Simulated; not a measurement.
# TePb2S: which structure is lowest

Which of 2 starting structures gives the lowest energy for TePb2S? Each is relaxed alike.

Program: an electronic-structure code. Level of theory: DFT PBE, scalar-relativistic, plane waves, PAW. These are calculated values, not measurements.

### 1 Starting point

It takes space group R-3m (No. 166, trigonal). The conventional cell has a = 4.444 Å, b = 4.444 Å, c = 21.780 Å, α = 90.00°, β = 90.00°, γ = 120.00°. Te (site symmetry -3m) has 6 Pb at 3.25 Å as nearest neighbours. Around Pb (site symmetry 3m) lie 3 S at 3.04 Å and 3 Te at 3.25 Å. S (site symmetry -3m) is surrounded by 6 Pb at 3.04 Å.

Structure file:

```cif
data_structure
_symmetry_space_group_name_H-M 'P 1'
_symmetry_Int_Tables_number 1
_cell_length_a 7.6999
_cell_length_b 7.6999
_cell_length_c 7.6999
_cell_angle_alpha 33.545
_cell_angle_beta 33.545
_cell_angle_gamma 33.545
_cell_volume 124.17
loop_
_atom_site_label
_atom_site_type_symbol
_atom_site_fract_x
_atom_site_fract_y
_atom_site_fract_z
_atom_site_occupancy
Te1 Te 0.50000 0.50000 0.50000 1
Pb1 Pb 0.74171 0.74171 0.74171 1
Pb2 Pb 0.25829 0.25829 0.25829 1
S1 S 0.00000 0.00000 0.00000 1
```

This is candidate A: structure listed in a database for this formula (R-3m, No. 166).

### 2 A first look at the start (candidate A)

input.yaml

```yaml
crystal:
  lattice:
    - [2.2219760738, 1.2828584843, 7.2598916063]
    - [-2.2219760738, 1.2828584843, 7.2598916063]
    - [0.0, -2.5657169687, 7.2598916063]
  atoms:
    - { symbol: Te, position: [0.5, 0.5, 0.5] }
    - { symbol: Pb, position: [0.741712, 0.741712, 0.741712] }
    - { symbol: Pb, position: [0.258288, 0.258288, 0.258288] }
    - { symbol: S, position: [0.0, 0.0, 0.0] }
basis:
  ecutwfc: 420
kpoints:
  mp_grid: { grid: [6, 6, 6] }
hamiltonian:
  xc: pbe
scf:
  occupations: { method: gaussian, width: 0.1 }
  lower_state_search: "off"
output:
  forces: true
  stress: true
  eigenvalues: true
```

Started as:

```sh
$ dft run input.yaml --threads 1 --pin off --max-ram 2560MiB --backend cpu --events-out ev --progress --plain --runs-dir out
```

Log (excerpt; [...] marks lines left out):

```text
[...]
SCF converged after 6 iterations
Free energy (F): -31696.670146 eV
[...]
E sigma→0 (E₀):  -31696.670146 eV
Entropy (-TS):   -0.000000 eV (-0.000 meV/atom)
Fermi energy:    8.271156 eV
[...]
--- Forces (eV/Å), atoms counted from 1 ---
  atom   1  Te    -0.00000000     0.00000000    -0.00000000
  atom   2  Pb     0.00000000     0.00000000    -0.03230021
  atom   3  Pb     0.00000000    -0.00000000     0.03230021
  atom   4  S      0.00000000     0.00000000     0.00000000
[...]
--- Stress (GPa, compression-positive) ---
       -0.043534       0.000000       0.000000
        0.000000      -0.043534      -0.000000
        0.000000      -0.000000      -0.010395
  P = ⅓ Tr σ = -0.0325 GPa (-0.325 kbar)
--- Band table (eV; the first three rows and the last of 32) ---
[...]
```

Wall time 7.4 s (1 thread of Arm Neoverse V1, shared host); peak memory 0.41 GiB.

From the probe: pressure 0.0 GPa, largest force 0.03 eV/Å, gap on this mesh 0.64 eV.

### 3 Full relaxation (candidate A)

input.yaml, as its differences from that of step 2:

```diff
@@ -17,4 +17,3 @@
 scf:
-  occupations: { method: gaussian, width: 0.1 }
-  lower_state_search: "off"
+  occupations: { method: gaussian, width: 0.02 }
 output:
@@ -23 +22,6 @@
   eigenvalues: true
+relax:
+  adjacent_minimum: "off"
+  f_tol: 0.01
+  max_steps: 80
+  cell: { stress_tol: 0.05 }
```

Started as:

```sh
$ dft run input.yaml --threads 1 --pin off --max-ram 2560MiB --backend cpu --events-out ev --progress --plain --runs-dir out
```

Log:

```text
Warning: RAYON_NUM_THREADS=1 ignored (pool sized by the plan → 1); use --threads N
basis.fft_grid_basis auto: the FFT boxes are laid along the combinations [[1, 0, -1], [0, 1, -1], [0, 0, 1]] of the cell's own vectors, 4.444, 4.444 and 7.700 Å long. The dense box has 30×30×54 points. Along the cell's own vectors, as sized, it would have 54×54×54, 3.24 times as many. Of the 12 symmetry operations that the crystal satisfies within crystal.symmetry.tolerance (time reversal apart; of a slab, those that keep its plane) the dense box along the cell's own vectors carries 12, and the one as laid loses 8 of those. basis.fft_grid_basis: typed keeps the cell's own vectors: state it where this run's energies or levels are differenced outside the engine with another run's, or held beside a run that keeps those vectors.
Engine: dft, aarch64-unknown-linux-gnu
Pseudopotentials: kind: paw
Pseudopotential: Te, paw, valence charge 16, recommended cutoff 420 eV (normal), Te.paw
Pseudopotential: Pb, paw, valence charge 14, recommended cutoff 420 eV (normal), Pb.paw
Pseudopotential: S, paw, valence charge 6, recommended cutoff 420 eV (normal), S.paw
Functional definition: PBE
  parameter kappa = 0.804
  parameter beta = 0.06672455060314922
  exchange = pbe_x(kappa = kappa, mu = beta*pi^2/3)
  correlation = pbe_c(beta = beta)
Crystal: 4 atoms, lattice volume = 124.165 Å³
Basis set: ecut = 420 eV, 2437 PW (Γ), FFT grids on a1−a3, a2−a3, a3, exchange–correlation on 60×60×108 points (8 copies of the dense FFT grid, shifted against one another)
Bands: 30, of which v1, the nominal top of the filled ones, is band 25 counted from 1 (24 counted from 0)
Symmetry: 12 space group operations
Space group: R-3m (ITA 166), of the structure as read, at distance tolerance 5.0e-5 Å
k-points: 32 of 216
Non-local potential: Te, projectors of the file, l = 0: 2, l = 1: 2, l = 2: 2, l = 3: 2
Non-local potential: Pb, projectors of the file, l = 0: 2, l = 1: 2, l = 2: 2, l = 3: 2
Non-local potential: S, projectors of the file, l = 0: 2, l = 1: 2, l = 2: 2
PAW form: soft (Blöchl's): semilocal exchange-correlation on the pseudo side does not see the compensation charge
PAW one-centre angular grid: Te, 590 points (default); XC on 64 Gauss nodes
PAW one-centre angular grid: Pb, 590 points (default); XC on 64 Gauss nodes
PAW one-centre angular grid: S, 110 points (default); XC on 64 Gauss nodes
Initial density: superposition of atomic densities (neutral atoms: chi_scale 0, normalization atom), corrected by the library's trained network
Initial wavefunctions: pseudopotential atomic-orbital guess
Functional: x = pbe(κ = 0.804, μ = 0.2195149727645171), c = pbe(β = 0.06672455060314922)
SCF iter   1: F=—  HF=-31696.673098 eV  |F-HF|=—  |Δ(HF+E_count)|=         —  Δρ=9.93e-4  dr2=2.85e-3  ethr=1.77e-3  ⟨swp⟩=8.4  Hψ=4566  notcnv=0
preconditioner: auto → Resta (q_TF=auto, 2.345 Å⁻¹)  ε∞=3.3  [insulator: Δε(μ)=0.636 eV  Ē_g=13.875 eV  σ=0.020 eV  W_gap=1.00  n_scr=28 (ndim 8)  ℏωp=21.1 eV  f_vac=0.007  D(μ)=0.00/eV (n_scr^D=0)  ε∞_Penn≈3.3]
SCF iter   2: F=—  HF=-31696.670016 eV  |F-HF|=—  |Δ(HF+E_count)|=   3.08e-3  Δρ=4.48e-4  dr2=1.77e-4  ethr=5.70e-6  ⟨swp⟩=2.7  Hψ=2005  notcnv=0  defer=27
SCF iter   3: F=—  HF=-31696.670089 eV  |F-HF|=—  |Δ(HF+E_count)|=   7.32e-5  Δρ=2.29e-4  dr2=4.92e-5  ethr=3.55e-7  ⟨swp⟩=3.0  Hψ=1745  notcnv=0  defer=27
SCF iter   4: F=—  HF=-31696.670135 eV  |F-HF|=—  |Δ(HF+E_count)|=   4.60e-5  Δρ=1.09e-4  dr2=1.15e-5  ethr=9.85e-8  ⟨swp⟩=2.0  Hψ=1191  notcnv=0  defer=27
SCF iter   5: F=—  HF=-31696.670145 eV  |F-HF|=—  |Δ(HF+E_count)|=   9.93e-6  Δρ=2.97e-5  dr2=1.07e-6  ethr=2.30e-8  ⟨swp⟩=2.0  Hψ=1242  notcnv=0  defer=27
SCF iter   6: F=-31696.670146 eV  HF=-31696.670146 eV  |F-HF|=2.34e-8  |Δ(HF+E_count)|=   1.10e-6  Δρ=5.43e-6  dr2=5.62e-8  ethr=2.00e-10  ⟨swp⟩=8.8  Hψ=5253  notcnv=0
SCF 1 converged in 6 iterations: F = -31696.670146 eV  dr2 = 5.62e-8
relax step   1: F+E_penalty+E_count = -31696.67014607 eV  Δ(F+E_penalty+E_count) = +0.000e0 eV  max|allowed force component| = 3.230e-2 eV/Å  Δτ_max = 0.0000 Å  P = -0.032 GPa  Ω = 124.165 Å³  (6 SCF iters, dr2 threshold 1.00e-7 eV, accepted)
Crystal: 4 atoms, lattice volume = 124.041 Å³
Initial density: handed on by an earlier stage of this run
Initial wavefunctions: those handed on with the density
iter 1 solved again at ethr=1.68e-6 eV; its pass at ethr=3.10e-3 eV (dr2=8.39e-4 eV) is discarded
SCF iter   1: F=—  HF=-31696.670327 eV  |F-HF|=—  |Δ(HF+E_count)|=         —  Δρ=3.02e-4  dr2=8.23e-4  ethr=1.68e-6  ⟨swp⟩=2.0  Hψ=4619  notcnv=0
preconditioner: auto → Resta (q_TF=auto, 2.345 Å⁻¹)  ε∞=3.3  [insulator: Δε(μ)=0.636 eV  Ē_g=13.878 eV  σ=0.020 eV  W_gap=1.00  n_scr=28 (ndim 8)  ℏωp=21.1 eV  f_vac=0.006  D(μ)=0.00/eV (n_scr^D=0)  ε∞_Penn≈3.3]
SCF iter   2: F=—  HF=-31696.670178 eV  |F-HF|=—  |Δ(HF+E_count)|=   1.49e-4  Δρ=1.75e-4  dr2=5.28e-5  ethr=1.65e-6  ⟨swp⟩=2.0  Hψ=1068  notcnv=0
SCF iter   3: F=—  HF=-31696.670183 eV  |F-HF|=—  |Δ(HF+E_count)|=   4.92e-6  Δρ=9.19e-5  dr2=1.69e-5  ethr=1.06e-7  ⟨swp⟩=2.0  Hψ=1072  notcnv=0
SCF iter   4: F=—  HF=-31696.670183 eV  |F-HF|=—  |Δ(HF+E_count)|=   2.79e-7  Δρ=2.15e-5  dr2=8.88e-7  ethr=3.37e-8  ⟨swp⟩=2.0  Hψ=1234  notcnv=0
SCF iter   5: F=-31696.670184 eV  HF=-31696.670183 eV  |F-HF|=8.33e-8  |Δ(HF+E_count)|=   3.43e-7  Δρ=6.91e-6  dr2=5.76e-8  ethr=1.30e-10  ⟨swp⟩=4.8  Hψ=4847  notcnv=0
SCF 2 converged in 5 iterations: F = -31696.670184 eV  dr2 = 5.76e-8
relax step   2: F+E_penalty+E_count = -31696.67018354 eV  Δ(F+E_penalty+E_count) = -3.747e-5 eV  max|allowed force component| = 3.156e-2 eV/Å  Δτ_max = 0.0097 Å  P = -0.002 GPa  Ω = 124.041 Å³  energy of the carried Pulay correction = +1.446e-5 eV  (5 SCF iters, dr2 threshold 6.52e-8 eV, accepted)
Crystal: 4 atoms, lattice volume = 124.067 Å³
iter 1 solved again at ethr=3.73e-7 eV; its pass at ethr=3.10e-3 eV (dr2=1.86e-4 eV) is discarded
SCF iter   1: F=—  HF=-31696.670356 eV  |F-HF|=—  |Δ(HF+E_count)|=         —  Δρ=1.45e-4  dr2=1.84e-4  ethr=3.73e-7  ⟨swp⟩=2.0  Hψ=4513  notcnv=0
preconditioner: auto → Resta (q_TF=auto, 2.345 Å⁻¹)  ε∞=3.3  [insulator: Δε(μ)=0.635 eV  Ē_g=13.878 eV  σ=0.020 eV  W_gap=1.00  n_scr=28 (ndim 8)  ℏωp=21.1 eV  f_vac=0.006  D(μ)=0.00/eV (n_scr^D=0)  ε∞_Penn≈3.3]
SCF iter   2: F=—  HF=-31696.670325 eV  |F-HF|=—  |Δ(HF+E_count)|=   3.10e-5  Δρ=8.39e-5  dr2=1.14e-5  ethr=3.68e-7  ⟨swp⟩=2.0  Hψ=1070  notcnv=0
SCF iter   3: F=—  HF=-31696.670331 eV  |F-HF|=—  |Δ(HF+E_count)|=   6.69e-6  Δρ=4.36e-5  dr2=3.57e-6  ethr=2.28e-8  ⟨swp⟩=2.0  Hψ=1080  notcnv=0
SCF iter   4: F=—  HF=-31696.670331 eV  |F-HF|=—  |Δ(HF+E_count)|=   9.59e-8  Δρ=1.01e-5  dr2=1.87e-7  ethr=7.14e-9  ⟨swp⟩=2.0  Hψ=1234  notcnv=0
SCF iter   5: F=-31696.670331 eV  HF=-31696.670331 eV  |F-HF|=1.65e-8  |Δ(HF+E_count)|=   5.52e-8  Δρ=3.20e-6  dr2=1.22e-8  ethr=1.25e-10  ⟨swp⟩=6.2  Hψ=4309  notcnv=0
SCF 3 converged in 5 iterations: F = -31696.670331 eV  dr2 = 1.22e-8
relax step   3: F+E_penalty+E_count = -31696.67033119 eV  Δ(F+E_penalty+E_count) = -1.477e-4 eV  max|allowed force component| = 8.423e-5 eV/Å  Δτ_max = 0.0048 Å  P = -0.004 GPa  Ω = 124.067 Å³  energy of the carried Pulay correction = +1.143e-5 eV  (5 SCF iters, dr2 threshold 6.23e-8 eV, accepted)
Initial wavefunctions: pseudopotential atomic-orbital guess (no wavefunctions were taken with the density)
iter 1 solved again at ethr=1.50e-7 eV; its pass at ethr=3.10e-3 eV (dr2=7.50e-5 eV) is discarded
SCF iter   1: F=—  HF=-31696.670308 eV  |F-HF|=—  |Δ(HF+E_count)|=         —  Δρ=3.55e-6  dr2=1.35e-8  ethr=1.50e-7  ⟨swp⟩=3.5  Hψ=7347  notcnv=0
eigensolver tolerance schedule: the retry pair's looser diagonalisation over-reported the residual by 5550.26 of it (diagonalisation noise at 0.37 of the residual, at the tolerance the schedule requests for it); recorded, not acted on — ethr = c·dr2/N_el stays at c = 1.0e-1
SCF iter   2: F=—  HF=-31696.670317 eV  |F-HF|=—  |Δ(HF+E_count)|=   8.70e-6  Δρ=2.43e-6  dr2=6.35e-9  ethr=2.70e-11  ⟨swp⟩=3.4  Hψ=2578  notcnv=0
SCF iter   3: F=—  HF=-31696.670317 eV  |F-HF|=—  |Δ(HF+E_count)|=   6.63e-9  Δρ=9.47e-7  dr2=1.46e-9  ethr=1.27e-11  ⟨swp⟩=3.0  Hψ=1758  notcnv=0
SCF iter   4: F=—  HF=-31696.670317 eV  |F-HF|=—  |Δ(HF+E_count)|=   2.33e-9  Δρ=5.18e-7  dr2=2.18e-10  ethr=2.92e-12  ⟨swp⟩=2.0  Hψ=1280  notcnv=0
SCF iter   5: F=—  HF=-31696.670317 eV  |F-HF|=—  |Δ(HF+E_count)|=  5.09e-11  Δρ=2.67e-7  dr2=6.82e-11  ethr=1.00e-12  ⟨swp⟩=2.2  Hψ=1266  notcnv=0
SCF iter   6: F=-31696.670317 eV  HF=-31696.670317 eV  |F-HF|=7.28e-12  |Δ(HF+E_count)|=  2.18e-11  Δρ=1.33e-7  dr2=1.31e-11  ethr=1.00e-12  ⟨swp⟩=5.0  Hψ=3478  notcnv=0
SCF 4 converged in 6 iterations: F = -31696.670317 eV  dr2 = 1.31e-11
relax step   4: F+E_penalty+E_count = -31696.67031707 eV  Δ(F+E_penalty+E_count) = +1.412e-5 eV  max|allowed force component| = 1.206e-4 eV/Å  Δτ_max = 0.0000 Å  P = -0.004 GPa  Ω = 124.067 Å³  stress off target by 5.29e-3 GPa  SCF on the basis re-selected at this cell (its energy is not comparable with the rows above)  (6 SCF iters)
basis re-selected at this cell: Δ(F+E_penalty+E_count) = +1.412e-5 eV, ΔP = -0.000 GPa vs the last step (what re-selecting the basis moved, of the pressure what is left beyond the Pulay correction that the steps carried, after the strain that the cell walked since its last selection, with what the two solves' SCF thresholds leave and, on support functions, any second-order correction that the steps lacked; it is no measure of the basis error at this ecutwfc). This SCF's stress stands 5.29e-3 GPa from its target on what of the cell is left free (relax.cell.stress_tol is 5.00e-2 GPa) and its largest allowed force component is 1.21e-4 eV/Å (relax.f_tol is 1.00e-2 eV/Å): within both
SCF converged after 6 iterations
Free energy (F): -31696.670317 eV
Harris-Foulkes:  -31696.670317 eV  (|F-HF|=7.28e-12)
Internal energy: -31696.670317 eV  (E = F + TS)
E sigma→0 (E₀):  -31696.670317 eV
Fermi energy:    8.284767 eV
--- Per-component energies (eV) ---
  E_band       = -395.168557
  E_kinetic    = 859.404695
  E_local      = -3757.873416  (includes V_loc(G=0)·N_el)
  E_nonlocal   = 418.297814
  E_hartree    = 1794.372430
  E_xc         = -662.978587
  E_vxc        = -456.099999  (∫ρ·V_xc dr)
  E_paw        = -26069.864341  (= ΣΔE_a)
  E_vpaw       = -1047.642504  (= ΣTr[D̂ρ^β])
  E_aug_tail   = -0.000090  (compensation charges beyond the density's cutoff)
  E_ewald      = -4278.028822
  E_smearing   = -0.000000  (= −TS)
  E_closure    = 0.000000  (closes the sum)
  Σ components = -31696.670317   (vs F -31696.670317, Δ=0.00e0)
--- Forces (eV/Å), atoms counted from 1 ---
  atom   1  Te    -0.00000000    -0.00000000    -0.00000000
  atom   2  Pb     0.00000000    -0.00000000     0.00012057
  atom   3  Pb     0.00000000     0.00000000    -0.00012057
  atom   4  S      0.00000000     0.00000000     0.00000000
  max |Σ_I F_I| component: 1.36e-20 eV/Å
--- Stress (GPa, compression-positive) ---
       -0.005292       0.000000       0.000000
        0.000000      -0.005292      -0.000000
        0.000000      -0.000000      -0.002800
  P = ⅓ Tr σ = -0.0045 GPa (-0.045 kbar)
--- Band table (eV; the first three rows and the last of 32) ---
  k-point 0: bands = ["-28.0340", "-28.0310", "-28.0310", "-28.0091", "-28.0091", "-8.7406", "-8.7406", "-8.7298", "-8.7298", "-8.7256", "-8.7249", "-8.7188", "-8.7188", "-8.6966", "-8.6966", "-4.6791", "-2.9633", "-0.4344", "2.0280", "6.0545", "6.0545", "6.4394", "7.3396", "7.3396", "7.9673", "8.7170", "9.6640", "9.6640", "12.5206", "12.5206"]
  k-point 1: bands = ["-28.0339", "-28.0311", "-28.0310", "-28.0091", "-28.0088", "-8.7517", "-8.7351", "-8.7329", "-8.7278", "-8.7252", "-8.7201", "-8.7195", "-8.7145", "-8.7018", "-8.6967", "-4.5048", "-2.8339", "-0.2518", "1.5083", "5.3577", "5.8527", "6.2976", "6.9775", "7.0570", "7.1314", "9.7191", "10.2539", "10.6980", "11.6284", "12.0956"]
  k-point 2: bands = ["-28.0336", "-28.0313", "-28.0311", "-28.0090", "-28.0083", "-8.7735", "-8.7428", "-8.7332", "-8.7331", "-8.7185", "-8.7175", "-8.7110", "-8.7036", "-8.7027", "-8.6950", "-4.0814", "-2.5266", "-0.0038", "0.6506", "4.1798", "5.5011", "5.9851", "6.3262", "6.4841", "6.8278", "9.9282", "10.8609", "11.1089", "11.5911", "11.8495"]
  k-point 31: bands = ["-28.0340", "-28.0310", "-28.0310", "-28.0091", "-28.0091", "-8.7350", "-8.7350", "-8.7281", "-8.7250", "-8.7250", "-8.7246", "-8.7246", "-8.7220", "-8.7014", "-8.7014", "-4.5396", "-3.3599", "0.5492", "1.1781", "6.0586", "6.0586", "7.0029", "7.1268", "7.2287", "7.2287", "10.2414", "10.5648", "10.6549", "10.6549", "11.0384"]
--- Relaxed structure (3 steps of the walk, 3 accepted, 1 SCFs on fresh bases) ---
  F+E_penalty+E_count = -31696.67031707 eV   max|allowed force component| = 1.206e-4 eV/Å   (the final SCF, on the basis selected at the relaxed cell)
  cell:  # Å, volume = 124.0673 Å³
    - [2.2211376350171945, 1.282374411467719, 7.25965003835201]
    - [-2.2211376350171945, 1.282374411467719, 7.25965003835201]
    - [5.937125123904429e-35, -2.5647488229854374, 7.259650038343177]
  atoms:
    - { symbol: Te, position: [0.5, 0.5, 0.49999999999999994] }
    - { symbol: Pb, position: [0.7414852123185347, 0.7414852123185347, 0.7414852123185346] }
    - { symbol: Pb, position: [0.25851478768146563, 0.25851478768146563, 0.2585147876814655] }
    - { symbol: S, position: [1.9912182922982795e-20, 1.9912182922982795e-20, 1.9912182922594744e-20] }
```

Run time: 30 s. Hardware: 1 thread of Arm Neoverse V1, shared host; peak memory 0.44 GiB.

The steps of the relaxation:

```csv
step,energy from step 1 (eV/cell),largest force component (eV/Å),pressure (GPa),volume (Å³)
1,0.0000,0.0323,-0.03,124.17
2,0.0000,0.0316,0.00,124.04
3,-0.0002,0.0001,0.00,124.07
4,-0.0002,0.0001,0.00,124.07
```

Step 1 is the start. Step 4 repeats the geometry before it on a plane-wave basis chosen anew for that cell, so its energy need not be comparable with the rows above.

Lengths and angles in the start's conventional setting:

|  | before | after | change |
| --- | --- | --- | --- |
| a (Å) | 4.444 | 4.442 | 0.0 % |
| b (Å) | 4.444 | 4.442 | 0.0 % |
| c (Å) | 21.780 | 21.779 | 0.0 % |
| volume (Å³/atom) | 31.04 | 31.02 | -0.1 % |
| shortest distance (Å) | 3.042 | 3.039 | -0.1 % |
| space group (0.01 Å) | R-3m | R-3m | same |

Forces and stress were held to the start's 12 operations: a distortion of lower symmetry was not tested.

### 4 Variant: mp_grid.grid [5, 5, 5], mp_grid.shift [0.5, 0.5, 0.5]

input.yaml

```yaml
crystal:
  lattice:
    - [2.221137635, 1.2823744115, 7.2596500384]
    - [-2.221137635, 1.2823744115, 7.2596500384]
    - [0.0, -2.564748823, 7.2596500383]
  atoms:
    - { symbol: Te, position: [0.5, 0.5, 0.5] }
    - { symbol: Pb, position: [0.7414852123, 0.7414852123, 0.7414852123] }
    - { symbol: Pb, position: [0.2585147877, 0.2585147877, 0.2585147877] }
    - { symbol: S, position: [0.0, 0.0, 0.0] }
basis:
  ecutwfc: 420
kpoints:
  mp_grid: { grid: [5, 5, 5], shift: [0.5, 0.5, 0.5] }
hamiltonian:
  xc: pbe
scf:
  occupations: { method: gaussian, width: 0.02 }
output:
  forces: true
  eigenvalues: true
  stress: true
```

Started as:

```sh
$ dft run input.yaml --threads 1 --pin off --max-ram 2560MiB --backend cpu --events-out ev --progress --plain --runs-dir out
```

Log (excerpt; [...] marks lines left out):

```text
Warning: RAYON_NUM_THREADS=1 ignored (pool sized by the plan → 1); use --threads N
[...]
Pseudopotentials: kind: paw
Pseudopotential: Te, paw, valence charge 16, recommended cutoff 420 eV (normal), Te.paw
Pseudopotential: Pb, paw, valence charge 14, recommended cutoff 420 eV (normal), Pb.paw
Pseudopotential: S, paw, valence charge 6, recommended cutoff 420 eV (normal), S.paw
Functional definition: PBE
[...]
Crystal: 4 atoms, lattice volume = 124.067 Å³
Basis set: ecut = 420 eV, 2437 PW (Γ), FFT grids on a1−a3, a2−a3, a3, exchange–correlation on 60×60×108 points (8 copies of the dense FFT grid, shifted against one another)
Bands: 30, of which v1, the nominal top of the filled ones, is band 25 counted from 1 (24 counted from 0)
Symmetry: 12 space group operations
Space group: R-3m (ITA 166), of the structure as read, at distance tolerance 5.0e-5 Å
k-points: 19 of 125
[...]
SCF iter   1: F=—  HF=-31696.671252 eV  |F-HF|=—  |Δ(HF+E_count)|=         —  Δρ=9.96e-4  dr2=2.60e-3  ethr=1.77e-3  ⟨swp⟩=8.1  Hψ=2675  notcnv=0
[...]
SCF iter   6: F=-31696.668687 eV  HF=-31696.668687 eV  |F-HF|=2.35e-8  |Δ(HF+E_count)|=   1.11e-6  Δρ=5.56e-6  dr2=5.41e-8  ethr=2.00e-10  ⟨swp⟩=4.5  Hψ=2680  notcnv=0
[...]
SCF converged after 6 iterations
Free energy (F): -31696.668687 eV
[...]
E sigma→0 (E₀):  -31696.668687 eV
Fermi energy:    8.359173 eV
[...]
--- Forces (eV/Å), atoms counted from 1 ---
  atom   1  Te     0.00000000     0.00000000     0.00000000
  atom   2  Pb     0.00000000    -0.00000000     0.01123822
  atom   3  Pb     0.00000000     0.00000000    -0.01123822
  atom   4  S      0.00000000    -0.00000000    -0.00000000
[...]
--- Stress (GPa, compression-positive) ---
        0.009569       0.000000       0.000000
        0.000000       0.009569       0.000000
        0.000000       0.000000      -0.019287
  P = ⅓ Tr σ = -0.0000 GPa (-0.000 kbar)
--- Band table (eV; the first three rows and the last of 19) ---
[...]
```

Wall time 4.5 s (1 thread of Arm Neoverse V1, shared host); peak memory 0.39 GiB.

```
    run     ending  energy change  pressure (GPa)  gap (eV)  force (eV/Å)  cycles   time
 step 3  converged              0             0.0      0.64          0.00       -   30 s
variant  converged  +0.4 meV/atom             0.0      0.97          0.01       6  4.5 s
```

Changing the k-point mesh moves the energy by +0.4 meV/atom, and the gap on the mesh goes from 0.64 to 0.97 eV. The energy is not variational in the mesh, so the sign tells nothing. A gap read on a mesh depends on which points the mesh holds, and a coarse mesh shifts the density too.

### 5 Candidate B: structure listed in a database for this formula (P4/mmm, No. 123)

The structure is tetragonal, space group P4/mmm (No. 123). Conventional cell: a = 4.474 Å, b = 4.474 Å, c = 6.351 Å, α = 90.00°, β = 90.00°, γ = 90.00°. Te (site symmetry 4/mmm) has 6 Pb at 3.16 to 3.18 Å as nearest neighbours. Around Pb (site symmetry 4/mmm) lie 4 Te at 3.16 Å and 2 S at 3.18 Å. Pb (site symmetry 4/mmm) is surrounded by 4 S at 3.16 Å and 2 Te at 3.18 Å. S (site symmetry 4/mmm) has 6 Pb at 3.16 to 3.18 Å as nearest neighbours.

```
CELL_PARAMETERS angstrom
4.47449 0.00000 0.00000
0.00000 4.47449 0.00000
0.00000 0.00000 6.35085
ATOMIC_POSITIONS crystal
Te 0.50000 0.50000 0.00000
Pb 0.00000 0.00000 0.00000
Pb 0.50000 0.50000 0.50000
S 0.00000 0.00000 0.50000
```

(Continued in part 2 of 2.)
